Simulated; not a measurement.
# Be2Sn: one candidate of a structure search

The task: take a trial cell of Be2Sn to zero force and stress.

Computed with an electronic-structure code (DFT PBE, scalar-relativistic, plane waves, PAW, unless a step's input says otherwise).

## 1. The structure to begin with

It takes space group Fm-3m (No. 225, cubic). The conventional cell has a = 6.041 Å, b = 6.041 Å, c = 6.041 Å, α = 90.00°, β = 90.00°, γ = 90.00°. Be (site symmetry -43m) is surrounded by 4 Sn at 2.62 Å. Sn (site symmetry m-3m) is surrounded by 8 Be at 2.62 Å.

Coordinates:

```xyz
3
Lattice="0.0000 3.0205 3.0205 3.0205 0.0000 3.0205 3.0205 3.0205 0.0000" Properties=species:S:1:pos:R:3 pbc="T T T"
Be    1.5102    1.5102    1.5102
Be    4.5307    4.5307    4.5307
Sn    0.0000    0.0000    0.0000
```

The cell is invented: species swapped into a database cell of Mg2Si (Fm-3m, No. 225), with Be on the Mg sites and Sn on the Si sites. The dimensions are guesses.

## 2. Probe: one point on a coarse mesh

input.yaml reads:

```yaml
crystal:
  lattice:
    - [0.0, 3.02045877, 3.02045877]
    - [3.02045877, 0.0, 3.02045877]
    - [3.02045877, 3.02045877, 0.0]
  atoms:
    - { symbol: Be, position: [0.25, 0.25, 0.25] }
    - { symbol: Be, position: [0.75, 0.75, 0.75] }
    - { symbol: Sn, position: [0.0, 0.0, 0.0] }
basis:
  ecutwfc: 420
kpoints:
  mp_grid: { grid: [6, 6, 6] }
hamiltonian:
  xc: pbe
scf:
  occupations: { method: gaussian, width: 0.1 }
  lower_state_search: "off"
output:
  forces: true
  stress: true
  eigenvalues: true
```

Started as:

```bash
$ dft run input.yaml --threads 1 --pin off --max-ram 2048MiB --backend cpu --events-out ev --progress --plain --runs-dir out
```

Output, cut to the lines that bear on the results:

```text
Warning: RAYON_NUM_THREADS=1 ignored (pool sized by the plan → 1); use --threads N
[...]
Pseudopotentials: kind: paw
Pseudopotential: Be, paw, valence charge 2, recommended cutoff 420 eV (normal), Be.paw
Pseudopotential: Sn, paw, valence charge 14, recommended cutoff 420 eV (normal), Sn.paw
Functional definition: PBE
[...]
Crystal: 3 atoms, lattice volume = 55.112 Å³
Basis set: ecut = 420 eV, 1067 PW (Γ), exchange–correlation on 60×60×60 points (8 copies of the dense FFT grid, shifted against one another)
Bands: 13, of which v1, the nominal top of the filled ones, is band 9 counted from 1 (8 counted from 0)
Symmetry: 48 space group operations
Space group: Fm-3m (ITA 225), of the structure as read, at distance tolerance 3.8e-5 Å
k-points: 16 of 216
[...]
SCF iter   1: F=—  HF=-6207.910468 eV  |F-HF|=—  |Δ(HF+E_count)|=         —  Δρ=2.37e-3  dr2=3.75e-3  ethr=1.77e-3  ⟨swp⟩=5.4  Hψ=1221  notcnv=0
[...]
SCF iter   6: F=-6207.910576 eV  HF=-6207.910576 eV  |F-HF|=9.64e-9  |Δ(HF+E_count)|=   9.61e-9  Δρ=5.02e-6  dr2=1.01e-8  ethr=5.56e-10  ⟨swp⟩=6.1  Hψ=1061  notcnv=0
[...]
SCF converged after 6 iterations
Free energy (F): -6207.910576 eV
[...]
E sigma→0 (E₀):  -6207.907282 eV
Entropy (-TS):   -0.006587 eV (-2.196 meV/atom)
Fermi energy:    7.225858 eV
[...]
--- Forces (eV/Å), atoms counted from 1 ---
  atom   1  Be     0.00000000    -0.00000000    -0.00000000
  atom   2  Be     0.00000000     0.00000000    -0.00000000
  atom   3  Sn    -0.00000000     0.00000000    -0.00000000
[...]
--- Stress (GPa, compression-positive) ---
       -6.744175       0.000000       0.000000
        0.000000      -6.744175      -0.000000
       -0.000000       0.000000      -6.744175
  P = ⅓ Tr σ = -6.7442 GPa (-67.442 kbar)
--- Band table (eV; the first three rows and the last of 16) ---
  k-point 0: bands = ["-14.0378", "-14.0378", "-14.0378", "-13.9770", "-13.9770", "-3.0753", "8.1920", "8.1920", "8.1920", "8.2633", "8.2633", "8.2633", "10.3998"]
[...]
```

Wall time 0.97 s (1 thread of Arm Neoverse V1, shared host); peak memory 0.29 GiB.

Read-out: pressure -6.7 GPa, largest force 0.00 eV/Å, gap on this mesh none (metal). A guess like this is first relaxed loosely on the coarse mesh.

## 3. A loose first relaxation

Changes to input.yaml since step 2:

```diff
@@ -22 +22,6 @@
   eigenvalues: true
+relax:
+  adjacent_minimum: "off"
+  f_tol: 0.04
+  max_steps: 70
+  cell: { stress_tol: 0.4 }
```

Started as:

```bash
$ dft run input.yaml --threads 1 --pin off --max-ram 2048MiB --backend cpu --events-out ev --progress --plain --runs-dir out
```

Output:

```text
Warning: RAYON_NUM_THREADS=1 ignored (pool sized by the plan → 1); use --threads N
Engine: dft, aarch64-unknown-linux-gnu
[... 4 set-up lines as earlier in the session ...]
  parameter kappa = 0.804
  parameter beta = 0.06672455060314922
  exchange = pbe_x(kappa = kappa, mu = beta*pi^2/3)
  correlation = pbe_c(beta = beta)
Crystal: 3 atoms, lattice volume = 55.112 Å³
Basis set: ecut = 420 eV, 1067 PW (Γ), exchange–correlation on 60×60×60 points (8 copies of the dense FFT grid, shifted against one another)
Bands: 13, of which v1, the nominal top of the filled ones, is band 9 counted from 1 (8 counted from 0)
[... 2 set-up lines as earlier in the session ...]
k-points: 16 of 216
Non-local potential: Be, projectors of the file, l = 0: 2, l = 1: 2, l = 2: 1
Non-local potential: Sn, projectors of the file, l = 0: 2, l = 1: 2, l = 2: 2, l = 3: 2
PAW form: soft (Blöchl's): semilocal exchange-correlation on the pseudo side does not see the compensation charge
PAW one-centre angular grid: Be, 110 points (default); XC on 64 Gauss nodes
PAW one-centre angular grid: Sn, 590 points (default); XC on 64 Gauss nodes
Initial density: superposition of atomic densities (neutral atoms: chi_scale 0, normalization atom), corrected by the library's trained network
Initial wavefunctions: pseudopotential atomic-orbital guess
Functional: x = pbe(κ = 0.804, μ = 0.2195149727645171), c = pbe(β = 0.06672455060314922)
SCF iter   1: F=—  HF=-6207.910468 eV  |F-HF|=—  |Δ(HF+E_count)|=         —  Δρ=2.37e-3  dr2=3.75e-3  ethr=1.77e-3  ⟨swp⟩=5.4  Hψ=1221  notcnv=0
preconditioner: auto → LDOS  [insulator: Δε(μ)=0.190 eV  Ē_g=16.806 eV  σ=0.100 eV  W_gap=0.73  n_scr=14 (ndim 8)  ℏωp=21.2 eV  f_vac=0.012  D(μ)=1.29/eV (n_scr^D=8)  ε∞_Penn≈2.6  β→1.0]
SCF iter   2: F=—  HF=-6207.911339 eV  |F-HF|=—  |Δ(HF+E_count)|=   8.71e-4  Δρ=1.86e-3  dr2=1.52e-3  ethr=2.08e-5  ⟨swp⟩=2.0  Hψ=499  notcnv=0
preconditioner: auto → none  [insulator: Δε(μ)=0.181 eV  Ē_g=16.738 eV  σ=0.100 eV  W_gap=0.71  n_scr=14 (ndim 8)  ℏωp=21.2 eV  f_vac=0.007  D(μ)=1.34/eV (n_scr^D=14)  ε∞_Penn≈2.6  β→0.5]
SCF iter   3: F=—  HF=-6207.910545 eV  |F-HF|=—  |Δ(HF+E_count)|=   7.95e-4  Δρ=3.40e-4  dr2=8.68e-5  ethr=8.43e-6  ⟨swp⟩=2.1  Hψ=348  notcnv=0
SCF iter   4: F=—  HF=-6207.910574 eV  |F-HF|=—  |Δ(HF+E_count)|=   2.97e-5  Δρ=7.44e-5  dr2=2.93e-6  ethr=4.82e-7  ⟨swp⟩=2.0  Hψ=263  notcnv=0
SCF iter   5: F=—  HF=-6207.910576 eV  |F-HF|=—  |Δ(HF+E_count)|=   1.21e-6  Δρ=2.56e-5  dr2=2.83e-7  ethr=1.63e-8  ⟨swp⟩=2.9  Hψ=366  notcnv=0
SCF iter   6: F=-6207.910576 eV  HF=-6207.910576 eV  |F-HF|=9.64e-9  |Δ(HF+E_count)|=   9.61e-9  Δρ=5.02e-6  dr2=1.01e-8  ethr=5.56e-10  ⟨swp⟩=6.1  Hψ=1061  notcnv=0
SCF 1 converged in 6 iterations: F = -6207.910576 eV  dr2 = 1.01e-8
relax step   1: F+E_penalty+E_count = -6207.91057554 eV  Δ(F+E_penalty+E_count) = +0.000e0 eV  max|allowed force component| = 2.274e-17 eV/Å  Δτ_max = 0.0000 Å  P = -6.744 GPa  Ω = 55.112 Å³  (6 SCF iters, dr2 threshold 1.00e-7 eV, accepted)
Crystal: 3 atoms, lattice volume = 47.440 Å³
Basis set: ecut = 420 eV, 941 PW (Γ), exchange–correlation on 60×60×60 points (8 copies of the dense FFT grid, shifted against one another)
Initial density: handed on by an earlier stage of this run
Initial wavefunctions: those handed on with the density
iter 1 solved again at ethr=1.78e-4 eV; its pass at ethr=3.10e-3 eV (dr2=3.20e-2 eV) is discarded
SCF iter   1: F=—  HF=-6208.050620 eV  |F-HF|=—  |Δ(HF+E_count)|=         —  Δρ=6.65e-3  dr2=3.32e-2  ethr=1.78e-4  ⟨swp⟩=1.0  Hψ=1569  notcnv=0
preconditioner: auto → none  [insulator: Δε(μ)=0.333 eV  Ē_g=17.300 eV  σ=0.100 eV  W_gap=0.69  n_scr=14 (ndim 8)  ℏωp=22.9 eV  f_vac=0.000  D(μ)=1.07/eV (n_scr^D=8)  ε∞_Penn≈2.7]
SCF iter   2: F=—  HF=-6208.040113 eV  |F-HF|=—  |Δ(HF+E_count)|=   1.05e-2  Δρ=2.50e-3  dr2=3.56e-3  ethr=1.78e-4  ⟨swp⟩=2.1  Hψ=330  notcnv=0
SCF iter   3: F=—  HF=-6208.039778 eV  |F-HF|=—  |Δ(HF+E_count)|=   3.35e-4  Δρ=7.13e-4  dr2=3.17e-4  ethr=1.98e-5  ⟨swp⟩=2.0  Hψ=351  notcnv=0
SCF iter   4: F=—  HF=-6208.039823 eV  |F-HF|=—  |Δ(HF+E_count)|=   4.50e-5  Δρ=1.22e-4  dr2=7.87e-6  ethr=1.76e-6  ⟨swp⟩=2.0  Hψ=261  notcnv=0
SCF iter   5: F=—  HF=-6208.039840 eV  |F-HF|=—  |Δ(HF+E_count)|=   1.65e-5  Δρ=1.89e-5  dr2=1.06e-7  ethr=1.67e-9  ⟨swp⟩=4.8  Hψ=1129  notcnv=0
SCF iter   6: F=-6208.039840 eV  HF=-6208.039840 eV  |F-HF|=5.68e-10  |Δ(HF+E_count)|=   2.39e-7  Δρ=1.62e-6  dr2=1.63e-9  ethr=5.87e-10  ⟨swp⟩=2.3  Hψ=691  notcnv=0
SCF 2 converged in 6 iterations: F = -6208.039840 eV  dr2 = 1.63e-9
relax step   2: F+E_penalty+E_count = -6208.03983988 eV  Δ(F+E_penalty+E_count) = -1.293e-1 eV  max|allowed force component| = 5.551e-17 eV/Å  Δτ_max = 0.0000 Å  P = +2.556 GPa  Ω = 47.440 Å³  energy of the carried Pulay correction = +1.276e-3 eV  (6 SCF iters, dr2 threshold 3.00e-7 eV, accepted)
Crystal: 3 atoms, lattice volume = 49.327 Å³
iter 1 solved again at ethr=1.42e-5 eV; its pass at ethr=3.10e-3 eV (dr2=2.56e-3 eV) is discarded
SCF iter   1: F=—  HF=-6208.052340 eV  |F-HF|=—  |Δ(HF+E_count)|=         —  Δρ=1.83e-3  dr2=2.70e-3  ethr=1.42e-5  ⟨swp⟩=1.2  Hψ=1523  notcnv=0
preconditioner: auto → none  [insulator: Δε(μ)=0.346 eV  Ē_g=17.311 eV  σ=0.100 eV  W_gap=0.74  n_scr=14 (ndim 8)  ℏωp=22.4 eV  f_vac=0.005  D(μ)=1.12/eV (n_scr^D=8)  ε∞_Penn≈2.7]
SCF iter   2: F=—  HF=-6208.051648 eV  |F-HF|=—  |Δ(HF+E_count)|=   6.92e-4  Δρ=6.88e-4  dr2=2.99e-4  ethr=1.42e-5  ⟨swp⟩=2.2  Hψ=285  notcnv=0
SCF iter   3: F=—  HF=-6208.051671 eV  |F-HF|=—  |Δ(HF+E_count)|=   2.32e-5  Δρ=2.16e-4  dr2=3.22e-5  ethr=1.66e-6  ⟨swp⟩=2.3  Hψ=349  notcnv=0
SCF iter   4: F=—  HF=-6208.051679 eV  |F-HF|=—  |Δ(HF+E_count)|=   8.04e-6  Δρ=3.26e-5  dr2=6.17e-7  ethr=1.79e-7  ⟨swp⟩=2.0  Hψ=264  notcnv=0
SCF iter   5: F=-6208.051680 eV  HF=-6208.051680 eV  |F-HF|=2.98e-8  |Δ(HF+E_count)|=   6.96e-7  Δρ=6.32e-6  dr2=1.41e-8  ethr=1.67e-9  ⟨swp⟩=6.3  Hψ=992  notcnv=0
SCF 3 converged in 5 iterations: F = -6208.051680 eV  dr2 = 1.41e-8
relax step   3: F+E_penalty+E_count = -6208.05167999 eV  Δ(F+E_penalty+E_count) = -1.184e-2 eV  max|allowed force component| = 9.869e-17 eV/Å  Δτ_max = 0.0000 Å  P = -0.403 GPa  Ω = 49.327 Å³  energy of the carried Pulay correction = +9.446e-4 eV  (5 SCF iters, dr2 threshold 3.00e-7 eV, accepted)
Crystal: 3 atoms, lattice volume = 49.061 Å³
iter 1 solved again at ethr=1.90e-7 eV; its pass at ethr=3.10e-3 eV (dr2=3.42e-5 eV) is discarded
SCF iter   1: F=—  HF=-6208.052077 eV  |F-HF|=—  |Δ(HF+E_count)|=         —  Δρ=2.51e-4  dr2=5.04e-5  ethr=1.90e-7  ⟨swp⟩=2.1  Hψ=1467  notcnv=0
preconditioner: auto → none  [insulator: Δε(μ)=0.335 eV  Ē_g=17.286 eV  σ=0.100 eV  W_gap=0.73  n_scr=14 (ndim 8)  ℏωp=22.5 eV  f_vac=0.002  D(μ)=1.11/eV (n_scr^D=8)  ε∞_Penn≈2.7]
SCF iter   2: F=—  HF=-6208.052075 eV  |F-HF|=—  |Δ(HF+E_count)|=   2.29e-6  Δρ=9.30e-5  dr2=5.34e-6  ethr=1.90e-7  ⟨swp⟩=2.9  Hψ=341  notcnv=0
SCF iter   3: F=—  HF=-6208.052074 eV  |F-HF|=—  |Δ(HF+E_count)|=   3.15e-7  Δρ=2.93e-5  dr2=5.82e-7  ethr=2.97e-8  ⟨swp⟩=2.1  Hψ=352  notcnv=0
SCF iter   4: F=-6208.052074 eV  HF=-6208.052074 eV  |F-HF|=8.76e-9  |Δ(HF+E_count)|=   7.63e-8  Δρ=4.78e-6  dr2=1.39e-8  ethr=1.67e-9  ⟨swp⟩=5.7  Hψ=948  notcnv=0
SCF 4 converged in 4 iterations: F = -6208.052074 eV  dr2 = 1.39e-8
relax step   4: F+E_penalty+E_count = -6208.05207429 eV  Δ(F+E_penalty+E_count) = -3.943e-4 eV  max|allowed force component| = 1.099e-16 eV/Å  Δτ_max = 0.0000 Å  P = -0.016 GPa  Ω = 49.061 Å³  energy of the carried Pulay correction = +9.905e-4 eV  (4 SCF iters, dr2 threshold 3.00e-7 eV, accepted)
Initial wavefunctions: pseudopotential atomic-orbital guess (no wavefunctions were taken with the density)
iter 1 solved again at ethr=1.32e-6 eV; its pass at ethr=3.10e-3 eV (dr2=2.37e-4 eV) is discarded
SCF iter   1: F=—  HF=-6208.051196 eV  |F-HF|=—  |Δ(HF+E_count)|=         —  Δρ=8.56e-5  dr2=5.46e-7  ethr=1.32e-6  ⟨swp⟩=2.0  Hψ=1701  notcnv=0
eigensolver tolerance schedule: the retry pair's looser diagonalisation over-reported the residual by 433.92 of it (diagonalisation noise at 0.23 of the residual, at the tolerance the schedule requests for it); recorded, not acted on — ethr = c·dr2/N_el stays at c = 1.0e-1
preconditioner: auto → none  [insulator: Δε(μ)=0.337 eV  Ē_g=17.292 eV  σ=0.100 eV  W_gap=0.73  n_scr=14 (ndim 8)  ℏωp=22.5 eV  f_vac=0.002  D(μ)=1.11/eV (n_scr^D=8)  ε∞_Penn≈2.7]
SCF iter   2: F=—  HF=-6208.051209 eV  |F-HF|=—  |Δ(HF+E_count)|=   1.24e-5  Δρ=4.05e-5  dr2=1.37e-7  ethr=3.03e-9  ⟨swp⟩=2.0  Hψ=351  notcnv=0
SCF iter   3: F=—  HF=-6208.051209 eV  |F-HF|=—  |Δ(HF+E_count)|=   4.55e-7  Δρ=1.02e-5  dr2=1.41e-8  ethr=7.63e-10  ⟨swp⟩=2.0  Hψ=271  notcnv=0
SCF iter   4: F=-6208.051209 eV  HF=-6208.051209 eV  |F-HF|=5.40e-10  |Δ(HF+E_count)|=   2.88e-8  Δρ=1.56e-6  dr2=4.48e-10  ethr=1.07e-11  ⟨swp⟩=3.2  Hψ=831  notcnv=0
SCF 5 converged in 4 iterations: F = -6208.051209 eV  dr2 = 4.48e-10
relax step   5: F+E_penalty+E_count = -6208.05120923 eV  Δ(F+E_penalty+E_count) = +8.651e-4 eV  max|allowed force component| = 6.052e-17 eV/Å  Δτ_max = 0.0000 Å  P = -0.023 GPa  Ω = 49.061 Å³  stress off target by 2.35e-2 GPa  SCF on the basis re-selected at this cell (its energy is not comparable with the rows above)  (4 SCF iters)
basis re-selected at this cell: Δ(F+E_penalty+E_count) = +8.651e-4 eV, ΔP = -0.007 GPa vs the last step (what re-selecting the basis moved, of the pressure what is left beyond the Pulay correction that the steps carried, after the strain that the cell walked since its last selection, with what the two solves' SCF thresholds leave and, on support functions, any second-order correction that the steps lacked; it is no measure of the basis error at this ecutwfc). This SCF's stress stands 2.35e-2 GPa from its target on what of the cell is left free (relax.cell.stress_tol is 4.00e-1 GPa) and its largest allowed force component is 6.05e-17 eV/Å (relax.f_tol is 4.00e-2 eV/Å): within both
SCF converged after 4 iterations
Free energy (F): -6208.051209 eV
Harris-Foulkes:  -6208.051209 eV  (|F-HF|=5.40e-10)
Internal energy: -6208.045645 eV  (E = F + TS)
E sigma→0 (E₀):  -6208.048427 eV
Entropy (-TS):   -0.005565 eV (-1.855 meV/atom)
Fermi energy:    8.514371 eV
--- Per-component energies (eV) ---
  E_band       = -98.154625
  E_kinetic    = 224.934930
  E_local      = -1100.610991  (includes V_loc(G=0)·N_el)
  E_nonlocal   = -22.917896
  E_hartree    = 649.240095
  E_xc         = -419.286747
  E_vxc        = -134.508143  (∫ρ·V_xc dr)
  E_paw        = -4258.514849  (= ΣΔE_a)
  E_vpaw       = -363.532871  (= ΣTr[D̂ρ^β])
  E_aug_tail   = -0.000001  (compensation charges beyond the density's cutoff)
  E_ewald      = -1280.890185
  E_smearing   = -0.005565  (= −TS)
  E_closure    = -0.000000  (closes the sum)
  Σ components = -6208.051209   (vs F -6208.051209, Δ=0.00e0)
--- Forces (eV/Å), atoms counted from 1 ---
  atom   1  Be     0.00000000    -0.00000000     0.00000000
  atom   2  Be    -0.00000000    -0.00000000    -0.00000000
  atom   3  Sn    -0.00000000     0.00000000     0.00000000
  max |Σ_I F_I| component: 9.83e-17 eV/Å
--- Stress (GPa, compression-positive) ---
       -0.023480       0.000000      -0.000000
        0.000000      -0.023480       0.000000
       -0.000000      -0.000000      -0.023480
  P = ⅓ Tr σ = -0.0235 GPa (-0.235 kbar)
--- Band table (eV; the first three rows and the last of 16) ---
  k-point 0: bands = ["-12.8810", "-12.8810", "-12.8810", "-12.7946", "-12.7946", "-2.4943", "9.4818", "9.4818", "9.4818", "9.7209", "9.7209", "9.7209", "12.3712"]
  k-point 1: bands = ["-12.8783", "-12.8757", "-12.8757", "-12.7944", "-12.7944", "-2.1759", "6.4801", "8.4346", "8.4346", "10.6525", "10.6525", "10.6887", "12.9625"]
  k-point 2: bands = ["-12.8729", "-12.8665", "-12.8665", "-12.7924", "-12.7924", "-1.2711", "3.5894", "7.7142", "7.7142", "10.4757", "10.4757", "10.5447", "12.8907"]
  k-point 15: bands = ["-12.8780", "-12.8516", "-12.8381", "-12.8061", "-12.7848", "0.5634", "3.0252", "4.1810", "4.5967", "9.9371", "11.2928", "13.0309", "15.2931"]
--- Relaxed structure (4 steps of the walk, 4 accepted, 1 SCFs on fresh bases) ---
  F+E_penalty+E_count = -6208.05120923 eV   max|allowed force component| = 6.052e-17 eV/Å   (the final SCF, on the basis selected at the relaxed cell)
  cell:  # Å, volume = 49.0612 Å³
    - [1.3025044759089351e-33, 2.905601128635262, 2.905601128635262]
    - [2.905601128635262, 9.203515734417658e-34, 2.905601128635262]
    - [2.905601128635262, 2.905601128635262, -1.2738430082238973e-34]
  atoms:
    - { symbol: Be, position: [0.24999999999999997, 0.24999999999999997, 0.24999999999999997] }
    - { symbol: Be, position: [0.75, 0.75, 0.75] }
    - { symbol: Sn, position: [-1.6914169569193525e-33, 1.8421064538789118e-33, 1.4662544689004401e-33] }
```

Run time: 4.8 s. Hardware: 1 thread of Arm Neoverse V1, shared host; peak memory 0.3 GiB.

The steps of the relaxation:

```
step  E - E(step 1) (eV/cell)  largest force component (eV/Å)  pressure (GPa)  volume (Å³)
   1                   0.0000                          0.0000           -6.74        55.11
   2                  -0.1293                          0.0000            2.56        47.44
   3                  -0.1411                          0.0000           -0.40        49.33
   4                  -0.1415                          0.0000           -0.02        49.06
   5                  -0.1406                          0.0000           -0.02        49.06
```

Step 1 is the start. Step 5 repeats the geometry before it on a plane-wave basis chosen anew for that cell, so its energy need not be comparable with the rows above.

Lengths and angles in the start's conventional setting:

|  | before | after | change |
| --- | --- | --- | --- |
| a (Å) | 6.041 | 5.811 | -3.8 % |
| b (Å) | 6.041 | 5.811 | -3.8 % |
| c (Å) | 6.041 | 5.811 | -3.8 % |
| volume (Å³/atom) | 18.37 | 16.35 | -11.0 % |
| shortest distance (Å) | 2.616 | 2.516 | -3.8 % |
| space group (0.01 Å) | Fm-3m | Fm-3m | same |

The run keeps the 48 symmetry operations of the start, so it could not have lowered the symmetry.

[end of part 1 of 2]
